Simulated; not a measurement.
**Si2W: response to strain**

Aim: deform Si2W (equal xx and yy strain of -3 %) and compute stress, forces and field gradients with LAPW, PAW and all-electron datasets made for the crystal.

Computed with an electronic-structure code (DFT PBE, scalar-relativistic, unless a step's input says otherwise).

## 1. The system as given

It takes space group I4/mmm (No. 139, tetragonal). Conventional cell: a = 3.212 Å, b = 3.212 Å, c = 7.880 Å, α = 90.00°, β = 90.00°, γ = 90.00°. Si (site symmetry 4mm) is surrounded by 5 Si at 2.62 to 2.63 Å and 5 W at 2.62 Å. W (site symmetry 4/mmm) has 10 Si at 2.62 Å as nearest neighbours.

Structure file:

```xyz
3
Lattice="-1.6060 1.6060 3.9400 1.6060 -1.6060 3.9400 1.6060 1.6060 -3.9400" Properties=species:S:1:pos:R:3 pbc="T T T"
Si    0.0000    0.0000    2.6240
Si    0.0000    0.0000    5.2560
W     0.0000    0.0000    0.0000
```

Atoms are numbered in the order of the input: Si1, Si2, W3.

## 2. After the deformation

Space group I4/mmm before, I4/mmm after.

## 3. All-electron LAPW

The input, input.yaml:

```yaml
crystal:
  lattice:
    - [-1.55782, 1.55782, 3.94]
    - [1.55782, -1.55782, 3.94]
    - [1.55782, 1.55782, -3.94]
  atoms:
    - { symbol: Si, position: [0.333, 0.333, 0.0] }
    - { symbol: Si, position: [0.667, 0.667, 0.0] }
    - { symbol: W, position: [0.0, 0.0, 0.0] }
kpoints:
  mp_grid: { grid: [11, 11, 14] }
  band_path:
    path:
      - [0.0, 0.0, 0.0]
      - [0.0, 0.0, 0.5]
      - [0.25, 0.25, 0.25]
      - [0.0, 0.5, 0.0]
      - [0.0, 0.0, 0.0]
      - [0.5, 0.5, -0.5]
      - [0.2890824801, 0.7109175199, -0.2890824801]
      - [-0.2890824801, 0.2890824801, 0.2890824801]
      - [0.0, 0.0, 0.0]
    npoints: 5
scf:
  occupations: { method: fermi_dirac, width: 0.05 }
hamiltonian:
  xc: pbe
  pseudopotentials: { kind: all_electron, lapw: { basis_error: 0.001 } }
output:
  forces: true
  stress: true
  eigenvalues: true
```

Started as:

```bash
> dft run input.yaml --threads 1 --pin off --max-ram 6144MiB --backend cpu --events-out ev --progress --plain --runs-dir out
```

What it wrote:

```text
Warning: crystal.symmetry: narrowed to the stabiliser of the k-point mesh — unitary ops 16 → 4; excluded 12 operations that carry a point of the 11×11×14 mesh (shift [0, 0, 0]) off the mesh (the run samples exactly the mesh kpoints.mp_grid names, as under crystal.symmetry.detect: false, and its converged state has the mesh's symmetry, not the crystal's; ε∞, the Born charges and the force constants of a linear response (`dielectric:` by the response, `phonons.method: dfpt`) are averaged over those of the crystal's operations that the state keeps within a tolerance, where `mesh_tensors`, `unaveraged_element` or `gamma_mean_max_change_ev_ang2` stands beside them; a row that `dielectric.field_direction` solves alone is averaged likewise, with nothing beside; a Γ-centred mesh of equal divisions is mapped onto itself by every operation and keeps the whole group, as does a half-shifted one under kpoints.further_shifts: images)
LAPW: plane waves up to 8.121 Å⁻¹, error target 1.0e-3 eV per atom; small_component_spin mean_spin; Si in spheres of 1.125 Å, 12 of its electrons in bands, Dirac shells []; W in spheres of 1.442 Å, 38 of its electrons in bands, Dirac shells []
Engine: dft
Pseudopotentials: kind: all_electron
Pseudopotential: Si, LAPW, valence charge 12, Koelling and Harmon's equation, gaussian nucleus
Pseudopotential: W, LAPW, valence charge 38, Koelling and Harmon's equation, gaussian nucleus
Functional definition: PBE
  parameter kappa = 0.804
  parameter beta = 0.06672455060314922
  exchange = pbe_x(kappa = kappa, mu = beta*pi^2/3)
  correlation = pbe_c(beta = beta)
Crystal: 3 atoms, lattice volume = 38.246 Å³
Basis set: ecut = 251.28632429053695 eV, 331 PW (Γ), FFT grids on a1+a3, a2+a3, a3, exchange–correlation at level 2
Bands: 38, of which v1, the nominal top of the filled ones, is band 31 counted from 1 (30 counted from 0)
Symmetry: 4 space group operations
k-points: 468 of 1694
Non-local potential: Si, projectors of the file, none
Non-local potential: W, projectors of the file, none
Initial density: superposition of atomic densities (chi_scale 0.1, normalization cell, long waves kept (reshape's long-wave potential 0.00 eV rms))
Initial wavefunctions: plane waves of lowest kinetic energy (no species holds an atomic orbital)
Functional: x = pbe(κ = 0.804, μ = 0.2195149727645171), c = pbe(β = 0.06672455060314922)
iter 1 solved again at ethr=3.57e-4 eV; its pass at ethr=1.00e-1 eV (dr2=2.21e-1 eV) is discarded
SCF iter   1: F=—  HF=-454987.767778 eV  |F-HF|=—  |Δ(HF+E_count)|=         —  Δρ=2.73e-2  dr2=2.22e-1  ethr=3.57e-4  ⟨swp⟩=2.7  Hψ=115926  notcnv=0
preconditioner: auto → Kerker (q_TF=auto, 2.957 Å⁻¹)  [metal: Δε(μ)=0.063 eV  Ē_g=21.120 eV  σ=0.050 eV  W_gap=0.29  n_scr=14 (ndim 8)  ℏωp=31.8 eV  f_vac=0.000  D(μ)=0.26/eV (n_scr^D=0)]
SCF iter   2: F=—  HF=-454987.666802 eV  |F-HF|=—  |Δ(HF+E_count)|=   1.01e-1  Δρ=2.04e-2  dr2=2.45e-1  ethr=3.57e-4  ⟨swp⟩=2.0  Hψ=52878  notcnv=0
SCF iter   3: F=—  HF=-454987.612894 eV  |F-HF|=—  |Δ(HF+E_count)|=   5.39e-2  Δρ=1.10e-2  dr2=5.24e-2  ethr=3.57e-4  ⟨swp⟩=2.0  Hψ=52482  notcnv=0
SCF iter   4: F=—  HF=-454987.595173 eV  |F-HF|=—  |Δ(HF+E_count)|=   1.77e-2  Δρ=3.93e-3  dr2=9.39e-3  ethr=8.45e-5  ⟨swp⟩=2.0  Hψ=50527  notcnv=0
iter 5 solved again at ethr=1.03e-6 eV; its pass at ethr=1.51e-5 eV (dr2=6.39e-4 eV) is discarded
SCF iter   5: F=—  HF=-454987.595526 eV  |F-HF|=—  |Δ(HF+E_count)|=         —  Δρ=8.81e-4  dr2=6.38e-4  ethr=1.03e-6  ⟨swp⟩=2.0  Hψ=85793  notcnv=0
the basis was enlarged: its passes take 580.1 KiB over the memory plan, 1 of 1 planned eigensolver slots
SCF iter   6: F=—  HF=-454987.593776 eV  |F-HF|=—  |Δ(HF+E_count)|=   1.75e-3  Δρ=3.81e-4  dr2=5.29e-5  ethr=1.03e-6  ⟨swp⟩=2.0  Hψ=49678  notcnv=0
SCF iter   7: F=—  HF=-454987.593767 eV  |F-HF|=—  |Δ(HF+E_count)|=   8.87e-6  Δρ=1.71e-4  dr2=1.53e-5  ethr=8.53e-8  ⟨swp⟩=2.0  Hψ=49666  notcnv=0
SCF iter   8: F=—  HF=-454987.593766 eV  |F-HF|=—  |Δ(HF+E_count)|=   1.54e-6  Δρ=3.38e-5  dr2=4.38e-7  ethr=2.47e-8  ⟨swp⟩=2.0  Hψ=49665  notcnv=0
SCF iter   9: F=-454987.593766 eV  HF=-454987.593766 eV  |F-HF|=1.81e-8  |Δ(HF+E_count)|=   3.27e-8  Δρ=9.83e-6  dr2=3.86e-8  ethr=7.07e-10  ⟨swp⟩=2.4  Hψ=49887  notcnv=0
SCF 1 converged in 9 iterations: F = -454987.593766 eV  dr2 = 3.86e-8
NSCF: frozen V_eff on 41 k-points
SCF converged after 9 iterations
Free energy (F): -454987.593766 eV
Harris-Foulkes:  -454987.593766 eV  (|F-HF|=1.81e-8)
Internal energy: -454987.591564 eV  (E = F + TS)
E sigma→0 (E₀):  -454987.592665 eV
Entropy (-TS):   -0.002202 eV (-0.734 meV/atom)
Fermi energy:    21.933594 eV
--- Per-component energies (eV) ---
  E_band       = -3438.841959
  E_kinetic    = 507723.341041
  E_xc         = -9976.758994
  E_electrostatic = -952734.173611  (all electrons and nuclei)
  E_smearing   = -0.002202  (= −TS)
  E_closure    = 0.000000  (closes the sum)
  E_atoms      = -454964.502389  (free atoms, spherical and without spin; not in F)
  Σ components = -454987.593766   (vs F -454987.593766, Δ=0.00e0)
  Basis errors (estimates in eV, not in F): energy 3.2e-4 per atom: plane waves 2.8e-4 (1.5e-4 summed), levels above the bands 2.4e-70, relativity 3.1e-8, radial functions 3.7e-5, core shells 5.3e-7; eigenvalues (radial functions only) 1.6e-6; not estimated: angular momenta, meshes, grids; target (lapw.basis_error) 1.0e-3; muffin-tin radii Si 1.125 Å, W 1.442 Å
--- Forces (eV/Å), atoms counted from 1 ---
  atom   1  Si    -0.00000243    -0.00000243     0.04702247
  atom   2  Si     0.00000243     0.00000243    -0.04702247
  atom   3  W     -0.00000000    -0.00000000     0.00000000
  max |Σ_I F_I| component: 7.89e-31 eV/Å
--- Stress (GPa, compression-positive) ---
       21.902583      -0.012743      -0.008844
       -0.012743      21.902583      -0.008844
       -0.008844      -0.008844       7.246044
  P = ⅓ Tr σ = 17.0171 GPa (170.171 kbar)
--- Band table (eV; the first three rows and the last of 468) ---
  k-point 0: bands = ["-210.9069", "-210.8851", "-210.8699", "-210.8621", "-210.8619", "-112.6717", "-112.6693", "-68.7174", "-68.7173", "-68.7110", "-68.7109", "-68.7084", "-68.7005", "-51.8314", "-16.2210", "-16.0959", "-16.0952", "-6.0723", "-6.0722", "-6.0591", "-6.0545", "-6.0419", "-6.0416", "-6.0271", "7.2651", "14.5679", "17.6853", "18.2342", "19.0068", "19.0072", "22.7953", "24.5539", "25.1393", "25.4763", "25.4767", "26.5245", "27.6777", "27.6780"]
  k-point 1: bands = ["-210.9069", "-210.8851", "-210.8699", "-210.8621", "-210.8619", "-112.6717", "-112.6693", "-68.7174", "-68.7171", "-68.7117", "-68.7109", "-68.7079", "-68.7005", "-51.8302", "-16.2179", "-16.1108", "-16.1082", "-6.0724", "-6.0724", "-6.0588", "-6.0541", "-6.0421", "-6.0417", "-6.0273", "7.4430", "14.7395", "17.2793", "18.2928", "18.5191", "19.4068", "21.9525", "24.8716", "25.1172", "25.5904", "25.6849", "26.4600", "27.8170", "28.2638"]
  k-point 2: bands = ["-210.9069", "-210.8851", "-210.8699", "-210.8621", "-210.8619", "-112.6715", "-112.6694", "-68.7176", "-68.7163", "-68.7132", "-68.7109", "-68.7073", "-68.7006", "-51.8269", "-16.2093", "-16.1514", "-16.1444", "-6.0732", "-6.0730", "-6.0580", "-6.0529", "-6.0425", "-6.0419", "-6.0279", "7.9632", "15.2041", "16.6899", "17.5073", "18.4726", "19.8308", "20.3543", "24.7245", "25.8576", "25.9252", "26.0569", "26.1578", "28.6755", "29.3148"]
  k-point 467: bands = ["-210.9069", "-210.8851", "-210.8699", "-210.8621", "-210.8619", "-112.6714", "-112.6696", "-68.7177", "-68.7175", "-68.7109", "-68.7107", "-68.7045", "-68.7042", "-51.8307", "-16.2395", "-16.1025", "-16.1024", "-6.0724", "-6.0723", "-6.0587", "-6.0541", "-6.0423", "-6.0420", "-6.0273", "9.4795", "10.6031", "17.6757", "18.9162", "21.1208", "21.1986", "21.2576", "21.2656", "23.0394", "26.0554", "27.4756", "27.8501", "29.5562", "30.9812"]
```

Run time: 3.5 min. Hardware: 1 thread of Arm Neoverse V1, shared host; peak memory 1.6 GiB.

Result: pressure 17.02 GPa; no gap; largest force 0.047 eV/Å.

## 4. PAW on the default files

The input, input.yaml:

```yaml
crystal:
  lattice:
    - [-1.55782, 1.55782, 3.94]
    - [1.55782, -1.55782, 3.94]
    - [1.55782, 1.55782, -3.94]
  atoms:
    - { symbol: Si, position: [0.333, 0.333, 0.0] }
    - { symbol: Si, position: [0.667, 0.667, 0.0] }
    - { symbol: W, position: [0.0, 0.0, 0.0] }
kpoints:
  mp_grid: { grid: [11, 11, 14] }
scf:
  occupations: { method: fermi_dirac, width: 0.05 }
hamiltonian:
  xc: pbe
  pseudopotentials: { kind: paw }
output:
  forces: true
  stress: true
  eigenvalues: true
  efg: { contact_densities: true }
```

Started as:

```bash
> dft run input.yaml --threads 1 --pin off --max-ram 6144MiB --backend cpu --events-out ev --progress --plain --runs-dir out
```

What it wrote:

```text
Warning: crystal.symmetry: narrowed to the stabiliser of the k-point mesh — unitary ops 16 → 4; excluded 12 operations that carry a point of the 11×11×14 mesh (shift [0, 0, 0]) off the mesh (the run samples exactly the mesh kpoints.mp_grid names, as under crystal.symmetry.detect: false, and its converged state has the mesh's symmetry, not the crystal's; ε∞, the Born charges and the force constants of a linear response (`dielectric:` by the response, `phonons.method: dfpt`) are averaged over those of the crystal's operations that the state keeps within a tolerance, where `mesh_tensors`, `unaveraged_element` or `gamma_mean_max_change_ev_ang2` stands beside them; a row that `dielectric.field_direction` solves alone is averaged likewise, with nothing beside; a Γ-centred mesh of equal divisions is mapped onto itself by every operation and keeps the whole group, as does a half-shifted one under kpoints.further_shifts: images)
basis.fft_grid_basis auto: the FFT boxes are laid along the combinations [[1, 0, 1], [0, 1, 1], [0, 0, 1]] of the cell's own vectors, 3.116, 3.116 and 4.514 Å long. The dense box has 24×24×32 points. Along the cell's own vectors, as sized, it would have 32×32×32, 1.78 times as many. Of the 16 symmetry operations that the crystal satisfies within crystal.symmetry.tolerance (time reversal apart; of a slab, those that keep its plane) the dense box along the cell's own vectors carries 16, and the one as laid loses 12 of those. basis.fft_grid_basis: typed keeps the cell's own vectors: state it where this run's energies or levels are differenced outside the engine with another run's, or held beside a run that keeps those vectors.
W: output.efg is read without spin–orbit coupling, which moves field gradients at and beside such atoms by some per cent and up to a factor of two; PAW files take it under magnetization.noncollinear and magnetization.spin_orbit
Engine: dft
Pseudopotentials: kind: paw
Pseudopotential: Si, paw, valence charge 4, recommended cutoff 420 eV (normal)
Pseudopotential: W, paw, valence charge 14, recommended cutoff 420 eV (normal)
Functional definition: PBE
  parameter kappa = 0.804
  parameter beta = 0.06672455060314922
  exchange = pbe_x(kappa = kappa, mu = beta*pi^2/3)
  correlation = pbe_c(beta = beta)
Crystal: 3 atoms, lattice volume = 38.246 Å³
Basis set: ecut = 420 eV, 769 PW (Γ), FFT grids on a1+a3, a2+a3, a3, exchange–correlation on 48×48×64 points (8 copies of the dense FFT grid, shifted against one another)
Bands: 15, of which v1, the nominal top of the filled ones, is band 11 counted from 1 (10 counted from 0)
Symmetry: 4 space group operations
k-points: 468 of 1694
Non-local potential: Si, projectors of the file, l = 0: 2, l = 1: 2, l = 2: 2
Non-local potential: W, projectors of the file, l = 0: 3, l = 1: 2, l = 2: 2, l = 3: 1
PAW form: soft (Blöchl's): semilocal exchange-correlation on the pseudo side does not see the compensation charge
PAW one-centre angular grid: Si, 110 points (default); XC on 64 Gauss nodes
PAW one-centre angular grid: W, 590 points (default); XC on 64 Gauss nodes
Initial density: superposition of atomic densities (neutral atoms: chi_scale 0, normalization atom), corrected by the library's trained network
Initial wavefunctions: pseudopotential atomic-orbital guess
Functional: x = pbe(κ = 0.804, μ = 0.2195149727645171), c = pbe(β = 0.06672455060314922)
SCF iter   1: F=—  HF=-11657.280607 eV  |F-HF|=—  |Δ(HF+E_count)|=         —  Δρ=3.74e-3  dr2=3.63e-3  ethr=1.77e-3  ⟨swp⟩=5.4  Hψ=41407  notcnv=0
preconditioner: auto → Kerker (q_TF=auto, 2.488 Å⁻¹)  [metal: Δε(μ)=0.041 eV  Ē_g=8.492 eV  σ=0.050 eV  W_gap=0.20  n_scr=10 (ndim 8)  ℏωp=22.5 eV  f_vac=0.000  D(μ)=0.26/eV (n_scr^D=0)]
SCF iter   2: F=—  HF=-11657.280445 eV  |F-HF|=—  |Δ(HF+E_count)|=   1.62e-4  Δρ=2.19e-3  dr2=1.50e-3  ethr=1.65e-5  ⟨swp⟩=1.0  Hψ=10768  notcnv=0
SCF iter   3: F=—  HF=-11657.280242 eV  |F-HF|=—  |Δ(HF+E_count)|=   2.03e-4  Δρ=2.30e-4  dr2=1.84e-5  ethr=6.80e-6  ⟨swp⟩=2.1  Hψ=9815  notcnv=0
SCF iter   4: F=—  HF=-11657.280234 eV  |F-HF|=—  |Δ(HF+E_count)|=   7.62e-6  Δρ=8.77e-5  dr2=1.59e-6  ethr=8.37e-8  ⟨swp⟩=2.2  Hψ=9995  notcnv=0
SCF iter   5: F=—  HF=-11657.280234 eV  |F-HF|=—  |Δ(HF+E_count)|=   9.17e-8  Δρ=1.56e-5  dr2=1.20e-7  ethr=7.25e-9  ⟨swp⟩=2.7  Hψ=10350  notcnv=0
SCF iter   6: F=-11657.280234 eV  HF=-11657.280234 eV  |F-HF|=1.81e-9  |Δ(HF+E_count)|=   1.73e-8  Δρ=2.48e-6  dr2=3.06e-9  ethr=4.55e-10  ⟨swp⟩=4.2  Hψ=23362  notcnv=0
SCF 1 converged in 6 iterations: F = -11657.280234 eV  dr2 = 3.06e-9
SCF converged after 6 iterations
Free energy (F): -11657.280234 eV
Harris-Foulkes:  -11657.280234 eV  (|F-HF|=1.81e-9)
Internal energy: -11657.278034 eV  (E = F + TS)
E sigma→0 (E₀):  -11657.279134 eV
Entropy (-TS):   -0.002201 eV (-0.734 meV/atom)
Fermi energy:    17.934554 eV
--- Per-component energies (eV) ---
  E_band       = -57.900532
  E_kinetic    = 547.192147
  E_local      = -913.279447  (includes V_loc(G=0)·N_el)
  E_nonlocal   = 51.568040
  E_hartree    = 364.608665
  E_xc         = -384.167216
  E_vxc        = -341.531824  (∫ρ·V_xc dr)
  E_paw        = -9588.814606  (= ΣΔE_a)
  E_vpaw       = -131.068090  (= ΣTr[D̂ρ^β])
  E_aug_tail   = -0.000054  (compensation charges beyond the density's cutoff)
  E_ewald      = -1734.385562
  E_smearing   = -0.002201  (= −TS)
  E_closure    = -0.000000  (closes the sum)
  Σ components = -11657.280234   (vs F -11657.280234, Δ=0.00e0)
--- Forces (eV/Å), atoms counted from 1 ---
  atom   1  Si     0.00000548     0.00000548     0.04337974
  atom   2  Si    -0.00000548    -0.00000548    -0.04337974
  atom   3  W     -0.00000000    -0.00000000     0.00000000
  max |Σ_I F_I| component: 7.89e-31 eV/Å
--- Stress (GPa, compression-positive) ---
       21.975660      -0.013290      -0.008944
       -0.013290      21.975660      -0.008944
       -0.008944      -0.008944       7.336682
  P = ⅓ Tr σ = 17.0960 GPa (170.960 kbar)
--- PAW observables at the nuclei: V_zz in 10²¹ V/m², potentials from the cell's mean, atoms counted from 1 ---
  atom   1  Si V_zz =    -0.504971   η = 0.0214   by run symmetry: allowed
            electrostatic potential = -1371.975275 V   contact ρ = 12809.726532 e/Å³
  atom   2  Si V_zz =    -0.504971   η = 0.0214   by run symmetry: allowed
            electrostatic potential = -1371.975275 V   contact ρ = 12809.726532 e/Å³
  atom   3  W  V_zz =    -7.843658   η = 0.0138   by run symmetry: allowed
            electrostatic potential = -14814.693762 V   contact ρ = 8821971.350040 e/Å³
--- Band table (eV; the first three rows and the last of 468) ---
  k-point 0: bands = ["-55.8023", "-20.1952", "-20.0706", "-20.0699", "3.2663", "10.5680", "13.6857", "14.2325", "15.0079", "15.0083", "18.7978", "20.5484", "21.1416", "21.4763", "21.4767"]
  k-point 1: bands = ["-55.8011", "-20.1921", "-20.0855", "-20.0829", "3.4442", "10.7396", "13.2796", "14.2912", "14.5197", "15.4079", "17.9540", "20.8750", "21.1134", "21.5907", "21.6864"]
  k-point 2: bands = ["-55.7978", "-20.1834", "-20.1262", "-20.1193", "3.9643", "11.2039", "12.6900", "13.5075", "14.4713", "15.8320", "16.3547", "20.7293", "21.8586", "21.9257", "22.0602"]
  k-point 467: bands = ["-55.8016", "-20.2135", "-20.0772", "-20.0771", "5.4808", "6.6038", "13.6741", "14.9159", "17.1214", "17.2003", "17.2594", "17.2661", "19.0417", "22.0573", "23.4820"]
```

Run time: 16 s. Hardware: 1 thread of Arm Neoverse V1, shared host; peak memory 0.54 GiB.

Read from it: pressure 17.10 GPa; no gap; largest force 0.043 eV/Å; Vzz Si1 -0.5, W3 -7.8 (10²¹ V/m²).

(Continued in part 2 of 2.)
